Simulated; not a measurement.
**C (Fd-3m): phonon calculation by finite displacements from a Python script**

How does C (Fd-3m) vibrate, and is it dynamically stable? A script is to give a phonon calculation by finite displacements; the system is C (Fd-3m).

Program: an electronic-structure code through its Python package. Level of theory: DFT PBE+D4, plane waves, PAW. These are calculated values, not measurements.

### 1 The structure

Symmetry: Fd-3m, No. 227, cubic system. Conventional cell: a = 3.567 Å, b = 3.567 Å, c = 3.567 Å, α = 90.00°, β = 90.00°, γ = 90.00°. Around C (site symmetry -43m) lie 4 C at 1.54 Å.

No structure file is read: the coordinates are typed or built in the script.

### 2 Script

phonons_c.py reads:

```python
"""Lattice dynamics of C in a supercell."""

from pathlib import Path
import warnings

import dft as az
from ase import Atoms
import numpy as np

warnings.simplefilter("ignore", az.DeckWarning)

atoms = Atoms(
    ["C", "C"],
    scaled_positions=[
        (0.0, 0.0, 0.0),
        (0.25, 0.25, 0.25),
    ],
    cell=[
        (0.0, 1.78337, 1.78337),
        (1.78337, 0.0, 1.78337),
        (1.78337, 1.78337, 0.0),
    ],
    pbc=True,
)
xtal = az.Crystal.from_ase(atoms)
path = [
    ("K", (0.375, 0.375, 0.75)),
    ("G", (0.0, 0.0, 0.0)),
    ("L", (0.5, 0.5, 0.5)),
    ("W", (0.5, 0.25, 0.75)),
    ("X", (0.5, 0.0, 0.5)),
]

# the k mesh has to be a multiple of the supercell
job = (
    xtal.calculation()
    .scf(tolerance=1e-09, max_iterations=200)
    .basis(630)  # a bare number is in eV
    .occupations(az.OccupationsMethod.FIXED)
    .functional(az.Functional.PBE, dispersion="d4")
    .kpoints(8, 8, 8)
    .phonons("fd", supercell=2, path=[q for _, q in path], intervals=6)
)
out = job.run(runs_dir="out")
folder = Path(out.output_folder) / "results"
ph = out.phonons

for mode, w in enumerate(ph.gamma_omega_inv_cm, start=1):
    print(f"Gamma mode {mode:2d}: {w:8.1f} 1/cm  {w / 33.35641:7.3f} THz")
print(f"{ph.n_members} displaced supercells, sum-rule residual {ph.asr_residual_pre_ev_ang2:.1e} eV/A^2")
table = np.loadtxt(folder / "phbands.tsv", comments="#")
n_modes = len(ph.gamma_omega_inv_cm)
omega = table[:, 1 : 1 + n_modes]
for i, (label, _) in enumerate(path):
    print(f"{label:3s}", " ".join(f"{v:7.1f}" for v in omega[min(i * 6, len(omega) - 1)]))
# a negative number stands for an imaginary frequency
print(f"lowest {omega.min():.1f}, highest {omega.max():.1f} 1/cm on the path;", "unstable" if omega.min() < -10 else "no imaginary branch")
```

### 3 The input behind the calls

The package turns the script's settings into the engine's input:

```yaml
crystal:
  lattice:
    - [0.0, 1.78337, 1.78337]
    - [1.78337, 0.0, 1.78337]
    - [1.78337, 1.78337, 0.0]
  atoms:
    - { symbol: C, position: [0.0, 0.0, 0.0] }
    - { symbol: C, position: [0.25, 0.25, 0.25] }
basis:
  ecutwfc: 630.0
kpoints:
  mp_grid:
    grid: [8, 8, 8]
hamiltonian:
  xc: pbe
  dispersion: d4
scf:
  max_iter: 200
  convergence:
    dr2_threshold: 1.0e-09
  occupations:
    method: fixed
phonons:
  method: fd
  supercell: [2, 2, 2]
  qpath:
    path:
      - [0.375, 0.375, 0.75]
      - [0.0, 0.0, 0.0]
      - [0.5, 0.5, 0.5]
      - [0.5, 0.25, 0.75]
      - [0.5, 0.0, 0.5]
    npoints: 6
```

### 4 Launch

Run with:

```sh
python phonons_c.py
```

**Question.** What results will this script give? Wanted: free energy; gap on the mesh; largest force; highest frequency.

As calculated:

| quantity | value |
| --- | --- |
| free energy | -4016.3879 eV (of the supercell) |
| gap on the mesh | 4.14 eV |
| largest force | 0.000 eV/Å |
| highest frequency | 1296 cm⁻¹ |
| imaginary modes at these points | none |

What this shows: No mode at these points is imaginary. The highest lies at 1296 cm⁻¹ (38.8 THz). On the mesh the gap is 4.14 eV; the true edges may lie between its points. Against the measured gap of C, 5.5 eV (quoted in “Fermi level pinning by defects can explain the large reported carbon 1s binding energy variations in diamond”, 2019, arxiv:1902.02958), the calculated 4.14 eV is off by -24.7 %. 2 values of this kind are on record in papers (5.47 to 5.5 eV); this one was drawn at random among those near their median. Semilocal functionals underestimate gaps, which is the main cause of such a shortfall; excitons and temperature, left out, lower measured gaps and so can't explain it. All forces vanish by symmetry. Notes:
- The cell isn't relaxed first, so the values belong to this volume.
- Energy and stress may still move on a finer k-point mesh.
- The structure is taken as given and the supercell is small; imaginary modes can come from an unrelaxed or unstable start.

**Sources of the measured values.**

“Fermi level pinning by defects can explain the large reported carbon 1s binding energy variations in diamond”, 2019, arxiv:1902.02958 quotes, for a bulk crystal of C: band gap 5.5 eV.

Cost: two timed runs behind this (inputs of 2 atoms) needed 20 s of wall time each, on one thread of Intel Xeon Platinum 8488C (Sapphire Rapids). The hosts were shared with other jobs. The program was a development build.
